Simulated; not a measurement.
**AsS₂ (quartet): from a generated start to a stationary point**

Where does this start of AsS₂ (quartet) end when it is relaxed?

Program: an electronic-structure code, Gaussian basis. Level of theory: UKS PBE0/def2-TZVP. These are calculated values, not measurements.

## (1) The system as given

3 atoms, charge 0, spin multiplicity 4.

Atoms are counted from 1 here; the program's logs count them from 0.

Bond lengths: As1–S2 2.191 Å, As1–S3 2.191 Å. Angles: S2–As1–S3 80.8°.

The start was built by rule and, where that kept it together, relaxed with GFN2-xTB. Sticks and bond lists go by distance. No spin-orbit coupling is included. 

## (2) Relaxation

in.yaml reads:

```yaml
crystal:
  periodic: [false, false, false]
  atoms:
    - {symbol: As, position_ang: [0.021709, 0.000810, -0.769603]}
    - {symbol: S, position_ang: [-0.034451, 1.418830, 0.900348]}
    - {symbol: S, position_ang: [-0.016274, -1.420724, 0.897871]}
basis:
  gaussian: {orbitals: def2-TZVP}
magnetization: {spin_polarized: true, initial_magnetization: 3}
hamiltonian: {xc: pbe0}
relax: {f_tol: 0.004, max_steps: 80}
```

The run is started by

```bash
dft run in.yaml --threads 1 --pin off --events-out ev --progress --plain --max-ram 2176MiB
```

The program printed (excerpt; [...] marks lines left out):

```text
Functional definition: PBE0
  name "PBE0"
  cite "Adamo & Barone, J. Chem. Phys. 110, 6158 (1999) doi:10.1063/1.478522"
  cite "Perdew, Burke & Ernzerhof, Phys. Rev. Lett. 77, 3865 (1996) doi:10.1103/PhysRevLett.77.3865"
  parent pbe
[...]
825 factors; integrals over basis functions are off by at most 2.9e-4 eV
[...]
mean field -82496.42421535 eV, -3031.6876718293 hartree, gradient 2.2e-6 eV, S^2 3.765329; 2 other end points of the search recorded, 0 dependent functions left out
[...]
reference -82496.42423593 eV, -3031.6876725858 hartree; 34, 31 occupied and 88, 91 virtual orbitals, 825 factors
relax step   1: F+E_penalty+E_count = -82496.42421535 eV  Δ(F+E_penalty+E_count) = +0.000e0 eV  max|allowed force component| = 6.143e-1 eV/Å  Δτ_max = 0.0000 Å  (80 SCF iters, accepted)
[...]
relax step   3: F+E_penalty+E_count = -82496.53782894 eV  Δ(F+E_penalty+E_count) = -1.493e-2 eV  max|allowed force component| = 2.438e-2 eV/Å  Δτ_max = 0.0393 Å  (44 SCF iters, accepted)
[...]
relax step   4: F+E_penalty+E_count = -82496.53784486 eV  Δ(F+E_penalty+E_count) = -1.592e-5 eV  max|allowed force component| = 1.663e-3 eV/Å  Δτ_max = 0.0009 Å  (35 SCF iters, accepted)
825 factors; integrals over basis functions are off by at most 3.9e-4 eV
[...]
mean field -82496.53784486 eV, -3031.6918476368 hartree, gradient 5.3e-5 eV, S^2 3.764132; 3 other end points of the search recorded, 0 dependent functions left out
[...]
reference -82496.53786516 eV, -3031.6918483827 hartree; 34, 31 occupied and 88, 91 virtual orbitals, 825 factors
Total energy: -82496.53786516 eV, -3031.6918483827 hartree
Atom 0 at     0.023837     0.000889    -0.845043 Å, force    -0.000047    -0.000002     0.001663 eV/Å
Atom 1 at    -0.034717     1.294199     0.937959 Å, force     0.000029    -0.000866    -0.000832 eV/Å
Atom 2 at    -0.018136    -1.296173     0.935700 Å, force     0.000018     0.000868    -0.000831 eV/Å
Dipole moment:     0.004770     0.000178    -0.169107 e Å
```

Run time: 25 s. Hardware: 1 thread of Intel Xeon 6975P-C, shared host; peak memory 0.35 GiB.

Step by step:

```
step  energy from step 1 (eV)  largest force component (eV/Å)
   1                   0.0000                          0.6143
   2                  -0.0987                          0.3062
   3                  -0.1136                          0.0244
   4                  -0.1136                          0.0017
```

Bonds that changed most:

```csv
bond,before (Å),after (Å),change (Å)
As1–S2,2.191,2.203,+0.012
As1–S3,2.191,2.203,+0.012
```

Mulliken charges at the end point, from the report:

| atom | value (e) |
| --- | --- |
| As1 | 0.21 |
| S2 | -0.11 |
| S3 | -0.11 |

At the end: Bond lengths: As1–S2 2.203 Å, As1–S3 2.203 Å. Angles: S2–As1–S3 72.0°.

## (3) Summary of results

| quantity | value |
| --- | --- |
| steps | 4 |
| energy gained | 0.114 eV |
| shift from the start (rms) | 0.115 Å |
| total energy | -82496.5379 eV |
| dipole moment | 0.81 D |
| ⟨S²⟩ | 3.764 |

The bonds of the start are those of the end. As1–S2 went from 2.191 to 2.203 Å. No vibrations were run, so this is a stationary point, not a proven minimum, and this spin need not be the ground state's.
